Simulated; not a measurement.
# Co5Si6Ru: a closer look at a trial structure, part 2 of 4

Aim: for this structure of Co5Si6Ru, compute bands, density of states and charges, tighten the relaxation and compute its phonons.

DFT PBE, scalar-relativistic, plane waves, PAW.

## 3. Variant: basis.precision f64, eigensolver.kind davidson

input.yaml reads:

```yaml
crystal:
  lattice:
    - [2.8446330171, 0.0, 0.0]
    - [0.0, 2.8446330171, 0.0]
    - [0.0, 0.0, 16.5051129823]
  atoms:
    - { symbol: Co, position: [0.0, 0.0, 0.6638767997], spin: 0.65 }
    - { symbol: Co, position: [0.0, 0.0, 0.827809072], spin: 0.49 }
    - { symbol: Co, position: [0.0, 0.0, 0.172190928], spin: 0.49 }
    - { symbol: Co, position: [0.0, 0.0, 0.3361232003], spin: 0.65 }
    - { symbol: Co, position: [0.0, 0.0, 0.5], spin: 0.6 }
    - { symbol: Si, position: [0.5, 0.5, 0.7458652895] }
    - { symbol: Si, position: [0.5, 0.5, 0.908680982] }
    - { symbol: Si, position: [0.5, 0.5, 0.091319018] }
    - { symbol: Si, position: [0.5, 0.5, 0.2541347105] }
    - { symbol: Si, position: [0.5, 0.5, 0.4180087649] }
    - { symbol: Si, position: [0.5, 0.5, 0.5819912351] }
    - { symbol: Ru, position: [0.0, 0.0, 0.0] }
basis:
  ecutwfc: 420
  precision: f64
kpoints:
  mp_grid: { grid: [14, 14, 4] }
hamiltonian:
  xc: pbe
scf:
  occupations: { method: gaussian, width: 0.1 }
  eigensolver: { kind: davidson }
output:
  forces: true
  eigenvalues: true
  stress: true
magnetization:
  spin_polarized: true
```

Launch:

```
> dft run input.yaml --threads 4 --pin off --max-ram 8192MiB --backend cpu --events-out ev --progress --plain --runs-dir out
```

The program printed:

```text
Warning: RAYON_NUM_THREADS=4 ignored (pool sized by the plan → 4); use --threads N
Engine: dft, aarch64-unknown-linux-gnu
Pseudopotentials: kind: paw
Pseudopotential: Co, paw, valence charge 17, recommended cutoff 420 eV (normal), Co.paw
Pseudopotential: Si, paw, valence charge 4, recommended cutoff 420 eV (normal), Si.paw
Pseudopotential: Ru, paw, valence charge 16, recommended cutoff 420 eV (normal), Ru.paw
Functional definition: PBE
  parameter kappa = 0.804
  parameter beta = 0.06672455060314922
  exchange = pbe_x(kappa = kappa, mu = beta*pi^2/3)
  correlation = pbe_c(beta = beta)
Crystal: 12 atoms, lattice volume = 133.558 Å³
Basis set: ecut = 420 eV, 2619 PW (Γ), exchange–correlation on 40×40×240 points (8 copies of the dense FFT grid, shifted against one another)
Bands: 77, of which v1, the nominal top of the filled ones, is band 63 counted from 1 (62 counted from 0)
Symmetry: 16 space group operations
Space group: P4/mmm (ITA 123), of the structure as read, at distance tolerance 5.1e-5 Å
Magnetic group: BNS 123.339 (UNI 999), of the structure as read, at distance tolerance 5.1e-5 Å
k-points: 108 of 784
Non-local potential: Co, projectors of the file, l = 0: 3, l = 1: 2, l = 2: 3, l = 3: 1
Non-local potential: Si, projectors of the file, l = 0: 2, l = 1: 2, l = 2: 2
Non-local potential: Ru, projectors of the file, l = 0: 3, l = 1: 2, l = 2: 2, l = 3: 1
PAW form: soft (Blöchl's): semilocal exchange-correlation on the pseudo side does not see the compensation charge
PAW one-centre angular grid: Co, 590 points (default); XC on 64 Gauss nodes
PAW one-centre angular grid: Si, 110 points (default); XC on 64 Gauss nodes
PAW one-centre angular grid: Ru, 590 points (default); XC on 64 Gauss nodes
Initial density: superposition of atomic densities (chi_scale 0.1, normalization cell)
Starting moments: Σ|m| = 2.88 μB on 5 of 12 sites
Initial wavefunctions: pseudopotential atomic-orbital guess
Functional: x = pbe(κ = 0.804, μ = 0.2195149727645171), c = pbe(β = 0.06672455060314922)
iter 1 solved again at ethr=6.78e-3 eV; its pass at ethr=1.00e-1 eV (dr2=8.48e0 eV) is discarded
SCF iter   1: F=—  HF=-35322.499259 eV  |F-HF|=—  |Δ(HF+E_count)|=         —  Δρ=7.72e-2 (↑3.00e-2 ↓7.72e-2)  dr2=8.31e0  dr2_m=1.84e0  M=4.249 μB ∫|m|=4.480 μB  β_m=0.30  ethr=6.78e-3  ⟨swp⟩=3.1  Hψ=82402  notcnv=0
Mixer restart at iter 1: flushing history
preconditioner: auto → Kerker (q_TF=auto, 2.698 Å⁻¹)  [metal: Δε(μ)=0.006 eV  Ē_g=6.797 eV  σ=0.100 eV  W_gap=0.04  n_scr=50 (ndim 8)  ℏωp=28.2 eV  f_vac=0.000  D(μ)=5.28/eV (n_scr^D=42)]
spin=Collinear: Kerker preconditioning applied to the charge; magnetization (m = ρ↑ − ρ↓) channel mixes plain (no charge-response kernel on spin).
SCF iter   2: F=—  HF=-35321.151678 eV  |F-HF|=—  |Δ(HF+E_count)|=    1.35e0  Δρ=3.15e-2 (↑3.15e-2 ↓2.69e-2)  dr2=2.77e0  dr2_m=6.01e-1  M=3.928 μB ∫|m|=4.174 μB  β_m=0.38  ethr=6.65e-3  ⟨swp⟩=3.0  Hψ=33764  notcnv=0  defer=4
SCF iter   3: F=—  HF=-35325.043683 eV  |F-HF|=—  |Δ(HF+E_count)|=    3.89e0  Δρ=2.11e-2 (↑2.11e-2 ↓1.45e-2)  dr2=1.95e0  dr2_m=8.58e-2  M=3.648 μB ∫|m|=3.884 μB  β_m=0.60  ethr=2.22e-3  ⟨swp⟩=4.1  Hψ=37371  notcnv=0  defer=27
SCF iter   4: F=—  HF=-35328.721429 eV  |F-HF|=—  |Δ(HF+E_count)|=    3.68e0  Δρ=3.11e-2 (↑1.00e-2 ↓3.11e-2)  dr2=3.58e0  dr2_m=1.80e-1  M=2.831 μB ∫|m|=3.114 μB  β_m=0.74  ethr=1.56e-3  ⟨swp⟩=3.6  Hψ=36178  notcnv=0  defer=21
SCF iter   5: F=—  HF=-35329.397462 eV  |F-HF|=—  |Δ(HF+E_count)|=   6.76e-1  Δρ=1.58e-2 (↑5.14e-3 ↓1.58e-2)  dr2=9.11e-1  dr2_m=7.21e-2  M=2.579 μB ∫|m|=2.832 μB  β_m=0.85  ethr=1.56e-3  ⟨swp⟩=4.4  Hψ=39936  notcnv=0  defer=22
SCF iter   6: F=—  HF=-35329.411181 eV  |F-HF|=—  |Δ(HF+E_count)|=   1.37e-2  Δρ=5.60e-3 (↑3.62e-3 ↓5.60e-3)  dr2=3.97e-1  dr2_m=1.18e-2  M=2.565 μB ∫|m|=2.795 μB  β_m=0.88  ethr=7.29e-4  ⟨swp⟩=3.6  Hψ=35768  notcnv=0  defer=29
SCF iter   7: F=—  HF=-35329.409461 eV  |F-HF|=—  |Δ(HF+E_count)|=   1.72e-3  Δρ=3.92e-3 (↑3.39e-3 ↓3.92e-3)  dr2=1.05e-1  dr2_m=9.93e-4  M=2.535 μB ∫|m|=2.750 μB  β_m=0.70  ethr=3.18e-4  ⟨swp⟩=4.6  Hψ=37284  notcnv=0  defer=35
SCF iter   8: F=—  HF=-35329.404639 eV  |F-HF|=—  |Δ(HF+E_count)|=   4.82e-3  Δρ=3.04e-3 (↑1.15e-3 ↓3.04e-3)  dr2=2.43e-2  dr2_m=1.58e-3  M=2.545 μB ∫|m|=2.759 μB  β_m=0.64  ethr=8.41e-5  ⟨swp⟩=3.3  Hψ=37173  notcnv=0  defer=12
SCF iter   9: F=—  HF=-35329.403631 eV  |F-HF|=—  |Δ(HF+E_count)|=   1.01e-3  Δρ=1.26e-3 (↑4.78e-4 ↓1.26e-3)  dr2=2.51e-3  dr2_m=6.69e-4  M=2.581 μB ∫|m|=2.793 μB  β_m=0.82  ethr=1.95e-5  ⟨swp⟩=2.9  Hψ=31711  notcnv=0  defer=7
SCF iter  10: F=—  HF=-35329.403732 eV  |F-HF|=—  |Δ(HF+E_count)|=   1.01e-4  Δρ=7.10e-4 (↑3.68e-4 ↓7.10e-4)  dr2=1.29e-3  dr2_m=9.31e-5  M=2.588 μB ∫|m|=2.802 μB  β_m=0.77  ethr=2.01e-6  ⟨swp⟩=3.5  Hψ=35897  notcnv=0  defer=5
SCF iter  11: F=—  HF=-35329.403715 eV  |F-HF|=—  |Δ(HF+E_count)|=   1.74e-5  Δρ=5.72e-4 (↑4.01e-4 ↓5.72e-4)  dr2=8.67e-4  dr2_m=2.41e-5  M=2.589 μB ∫|m|=2.804 μB  β_m=0.64  ethr=1.04e-6  ⟨swp⟩=4.0  Hψ=36357  notcnv=0  defer=2
SCF iter  12: F=—  HF=-35329.403656 eV  |F-HF|=—  |Δ(HF+E_count)|=   5.85e-5  Δρ=2.22e-4 (↑1.16e-4 ↓2.22e-4)  dr2=1.21e-4  dr2_m=5.29e-6  M=2.588 μB ∫|m|=2.804 μB  β_m=0.73  ethr=6.93e-7  ⟨swp⟩=3.5  Hψ=34352  notcnv=0
SCF iter  13: F=—  HF=-35329.403672 eV  |F-HF|=—  |Δ(HF+E_count)|=   1.55e-5  Δρ=9.02e-5 (↑4.33e-5 ↓9.02e-5)  dr2=5.12e-5  dr2_m=1.02e-6  M=2.587 μB ∫|m|=2.803 μB  β_m=0.66  ethr=9.69e-8  ⟨swp⟩=3.4  Hψ=34851  notcnv=0
SCF iter  14: F=—  HF=-35329.403665 eV  |F-HF|=—  |Δ(HF+E_count)|=   6.15e-6  Δρ=5.19e-5 (↑1.50e-5 ↓5.19e-5)  dr2=8.12e-6  dr2_m=7.35e-7  M=2.588 μB ∫|m|=2.804 μB  β_m=0.69  ethr=4.09e-8  ⟨swp⟩=2.0  Hψ=30372  notcnv=0
SCF iter  15: F=—  HF=-35329.403666 eV  |F-HF|=—  |Δ(HF+E_count)|=   2.66e-7  Δρ=3.00e-5 (↑2.75e-5 ↓3.00e-5)  dr2=3.73e-6  dr2_m=6.54e-8  M=2.587 μB ∫|m|=2.804 μB  β_m=0.58  ethr=6.50e-9  ⟨swp⟩=4.0  Hψ=36979  notcnv=0
iter 16 solved again at ethr=1.07e-10 eV; its pass at ethr=2.98e-9 eV (dr2=1.34e-7 eV) is discarded
SCF iter  16: F=—  HF=-35329.403665 eV  |F-HF|=—  |Δ(HF+E_count)|=   4.04e-7  Δρ=6.78e-6 (↑6.78e-6 ↓6.12e-6)  dr2=1.28e-7  dr2_m=1.83e-8  M=2.588 μB ∫|m|=2.804 μB  β_m=0.71  ethr=1.07e-10  ⟨swp⟩=3.3  Hψ=70809  notcnv=0
SCF iter  17: F=—  HF=-35329.403665 eV  |F-HF|=—  |Δ(HF+E_count)|=   6.55e-8  Δρ=6.38e-6 (↑3.16e-6 ↓6.38e-6)  dr2=1.11e-7  dr2_m=6.77e-9  M=2.588 μB ∫|m|=2.804 μB  β_m=0.86  ethr=1.02e-10  ⟨swp⟩=2.5  Hψ=30620  notcnv=0
SCF iter  18: F=—  HF=-35329.403665 eV  |F-HF|=—  |Δ(HF+E_count)|=   3.02e-8  Δρ=3.59e-6 (↑2.98e-6 ↓3.59e-6)  dr2=4.68e-8  dr2_m=4.48e-9  M=2.588 μB ∫|m|=2.804 μB  β_m=0.93  ethr=8.85e-11  ⟨swp⟩=3.7  Hψ=36360  notcnv=0
SCF iter  19: F=—  HF=-35329.403665 eV  |F-HF|=—  |Δ(HF+E_count)|=  3.71e-10  Δρ=2.76e-6 (↑1.03e-6 ↓2.76e-6)  dr2=2.07e-8  dr2_m=1.09e-9  M=2.588 μB ∫|m|=2.804 μB  β_m=0.74  ethr=3.74e-11  ⟨swp⟩=3.2  Hψ=32759  notcnv=0
SCF iter  20: F=-35329.403665 eV  HF=-35329.403665 eV  |F-HF|=7.64e-8  |Δ(HF+E_count)|=  8.08e-10  Δρ=4.31e-6 (↑1.52e-6 ↓4.31e-6)  dr2=7.99e-8  dr2_m=2.50e-9  M=2.588 μB ∫|m|=2.804 μB  ethr=1.66e-11  ⟨swp⟩=3.4  Hψ=34550  notcnv=0
SCF 1 converged in 20 iterations: F = -35329.403665 eV  dr2 = 7.99e-8
  Residual-converged pass: ⟨swp⟩=2.1  Hψ=26207  notcnv=0  max |occ|·‖R‖ = 6.5e-6 eV (tolerance 6.7e-6 eV)  dr2=8.13e-8  dr2_m=2.53e-9  dr2_onsite=8.26e-9  max |Δocc| = 5.9e-10
the search or the solves at the SCF's close seem to have found levels that the self-consistency loop had missed (the run counts 8). By its estimate they hold under 1e-12 electrons; where the run keeps them, the occupations were computed again with them
SCF converged after 20 iterations
Magnetization: 2.5878 μB (63.7939 up, 61.2061 down)
Absolute magnetization: 2.8053 μB (∫|ρ↑−ρ↓|, with the PAW one-centre terms)
Spin contamination: 0.0504 ħ² per cell (⟨S²⟩ above its minimum at these occupations)
Per-site moments (μB) at R_I (Å): [(0.5894962291505678, 0.9996299990435513), (0.44380668268379614, 0.9957975191074988), (0.44380668268379553, 0.9957975191074988), (0.5894962291505677, 0.9996299990435509), (0.5496665663611716, 1.000031419664089), (0.005446089167068684, 0.9998511128389237), (0.0026101062244251786, 0.9957975191074988), (0.00261010622442513, 0.9957975191074988), (0.00544608916706863, 0.9998511128389239), (0.0051629386906652565, 0.9996299990435509), (0.005162938690665167, 0.9996299990435513), (0.022458782797125536, 1.0368212660841452)]
Free energy (F): -35329.403665 eV
Harris-Foulkes:  -35329.403665 eV  (|F-HF|=7.64e-8)
Internal energy: -35329.352714 eV  (E = F + TS)
E sigma→0 (E₀):  -35329.378190 eV
Entropy (-TS):   -0.050951 eV (-4.246 meV/atom)
Fermi energy:    17.662418 eV
--- Per-component energies (eV) ---
  E_band       = -1224.600148
  E_kinetic    = 3075.178456
  E_local      = -19420.303633  (includes V_loc(G=0)·N_el)
  E_nonlocal   = 2775.260420
  E_hartree    = 8310.398283
  E_xc         = -1334.011071
  E_vxc        = -1569.762731  (∫ρ·V_xc dr)
  E_paw        = -14126.867885  (= ΣΔE_a)
  E_vpaw       = -2705.772684  (= ΣTr[D̂ρ^β])
  E_aug_tail   = 0.000086  (compensation charges beyond the density's cutoff)
  E_ewald      = -14609.007371
  E_smearing   = -0.050951  (= −TS)
  E_closure    = 0.000000  (closes the sum)
  Σ components = -35329.403665   (vs F -35329.403665, Δ=0.00e0)
--- Forces (eV/Å), atoms counted from 1 ---
  atom   1  Co     0.00000000     0.00000000     0.00109172
  atom   2  Co     0.00000000     0.00000000     0.00145086
  atom   3  Co     0.00000000     0.00000000    -0.00145086
  atom   4  Co     0.00000000     0.00000000    -0.00109172
  atom   5  Co    -0.00000000     0.00000000     0.00000000
  atom   6  Si     0.00000000     0.00000000    -0.00086138
  atom   7  Si     0.00000000     0.00000000    -0.00025314
  atom   8  Si     0.00000000     0.00000000     0.00025314
  atom   9  Si     0.00000000     0.00000000     0.00086138
  atom  10  Si     0.00000000     0.00000000     0.00443255
  atom  11  Si    -0.00000000     0.00000000    -0.00443255
  atom  12  Ru    -0.00000000     0.00000000     0.00000000
  max |Σ_I F_I| component: 1.38e-30 eV/Å
--- Stress (GPa, compression-positive) ---
       -0.007797       0.000000       0.000000
        0.000000      -0.007797       0.000000
        0.000000       0.000000       0.004235
  P = ⅓ Tr σ = -0.0038 GPa (-0.038 kbar)
--- Band table (eV; the first three rows and the last of 216) ---
  k-point 0 ↑: bands = ["-77.8684", "-77.8683", "-77.8321", "-77.7345", "-77.7345", "-55.2614", "-41.2331", "-41.2186", "-41.1686", "-41.1478", "-41.1478", "-41.1476", "-41.1476", "-41.1108", "-41.1108", "-41.0689", "-41.0688", "-41.0254", "-41.0254", "-41.0254", "-41.0254", "-25.4078", "-25.1403", "-25.1403", "3.6174", "4.1000", "4.3284", "5.7355", "5.9413", "7.8068", "9.0424", "11.2758", "11.4960", "12.7556", "12.9625", "13.4052", "13.5677", "13.6736", "13.8156", "14.1054", "14.2398", "14.4074", "14.7416", "14.7416", "15.0100", "15.0100", "15.0796", "15.0796", "15.7690", "15.7690", "15.7809", "15.7809", "16.0283", "16.0694", "16.1461", "16.1907", "16.2046", "16.3100", "16.3100", "17.1763", "17.1910", "17.2036", "17.6569", "18.5626", "19.3670", "20.1112", "20.1112", "21.0292", "21.0292", "21.2045", "21.2045", "21.3939", "23.2696", "23.2696", "23.3286", "23.3286", "23.8245"]
  k-point 1 ↑: bands = ["-77.8684", "-77.8683", "-77.8321", "-77.7345", "-77.7345", "-55.2614", "-41.2331", "-41.2186", "-41.1686", "-41.1478", "-41.1478", "-41.1476", "-41.1476", "-41.1108", "-41.1108", "-41.0689", "-41.0688", "-41.0254", "-41.0254", "-41.0254", "-41.0254", "-25.4079", "-25.1403", "-25.1403", "3.6444", "3.9612", "4.5345", "5.3501", "6.3802", "7.5008", "9.3790", "10.7040", "11.9807", "12.7556", "12.8830", "13.3832", "13.5820", "13.6673", "13.8323", "14.0750", "14.2694", "14.3977", "14.7572", "14.7572", "14.9208", "14.9208", "15.2000", "15.2000", "15.5761", "15.5761", "15.9638", "15.9638", "16.0285", "16.0689", "16.1474", "16.1883", "16.2061", "16.2722", "16.2722", "17.1507", "17.2036", "17.2671", "17.6190", "18.3502", "19.7202", "20.1765", "20.1765", "20.7159", "20.7159", "21.1897", "21.5899", "21.5899", "22.6875", "22.6875", "23.8251", "23.9480", "23.9480"]
  k-point 2 ↑: bands = ["-77.8684", "-77.8683", "-77.8321", "-77.7345", "-77.7345", "-55.2614", "-41.2331", "-41.2186", "-41.1686", "-41.1478", "-41.1478", "-41.1476", "-41.1476", "-41.1108", "-41.1108", "-41.0690", "-41.0688", "-41.0254", "-41.0254", "-41.0254", "-41.0254", "-25.4078", "-25.1403", "-25.1403", "3.6873", "3.8581", "4.7935", "5.0261", "6.8842", "7.0079", "9.9944", "10.0361", "12.2963", "12.7439", "12.7556", "13.3663", "13.5931", "13.6618", "13.8503", "14.0478", "14.2973", "14.3844", "14.7841", "14.7841", "14.8603", "14.8603", "15.3434", "15.3434", "15.4141", "15.4141", "16.0286", "16.0684", "16.0827", "16.0827", "16.1487", "16.1861", "16.2045", "16.2045", "16.2072", "17.1439", "17.2036", "17.3554", "17.5459", "18.2078", "20.0981", "20.3044", "20.3044", "20.4816", "20.4816", "20.8970", "22.0468", "22.0468", "22.1798", "22.1798", "23.8257", "24.4672", "24.5684"]
  k-point 107 ↓: bands = ["-77.1999", "-77.1998", "-77.1707", "-77.1587", "-77.1582", "-55.1825", "-40.5631", "-40.5631", "-40.5631", "-40.5631", "-40.5344", "-40.5301", "-40.5296", "-40.5296", "-40.5222", "-40.5222", "-40.5211", "-40.5211", "-40.5127", "-40.4742", "-40.4589", "-25.4304", "-25.4304", "-25.2981", "8.7799", "9.2092", "9.8384", "10.0618", "11.0485", "11.0485", "11.1841", "11.5042", "12.0175", "12.0175", "12.0907", "12.0907", "12.1692", "12.1692", "12.2582", "12.2582", "12.6730", "12.6730", "13.7329", "14.0689", "15.1564", "15.3422", "15.7605", "15.7605", "15.8502", "16.0402", "16.0402", "16.3531", "16.8480", "16.8480", "17.0854", "17.0854", "17.1745", "17.2508", "17.3791", "17.3792", "17.4326", "17.4633", "17.4791", "18.1003", "18.3838", "18.4769", "18.4769", "18.7413", "19.0320", "19.0320", "19.0847", "19.2887", "19.4099", "19.4124", "19.4725", "19.4808", "19.6361"]
```

Run time: 1.8 min. Hardware: 4 threads of Arm Neoverse V1, shared host; peak memory 1.5 GiB.

```tsv
run	ending	energy change	pressure (GPa)	gap (eV)	abs. moment (μB)	force (eV/Å)	cycles	time
step 2	converged	0	0.0	0.00	2.81	0.00	-	2.1 min
variant	converged	0.0 meV/atom	0.0	0.00	2.81	0.00	20	1.8 min
```

With the changed arithmetic precision and solver the energy agrees within 0.5 meV/atom.

(Part 2 of 4 ends here.)
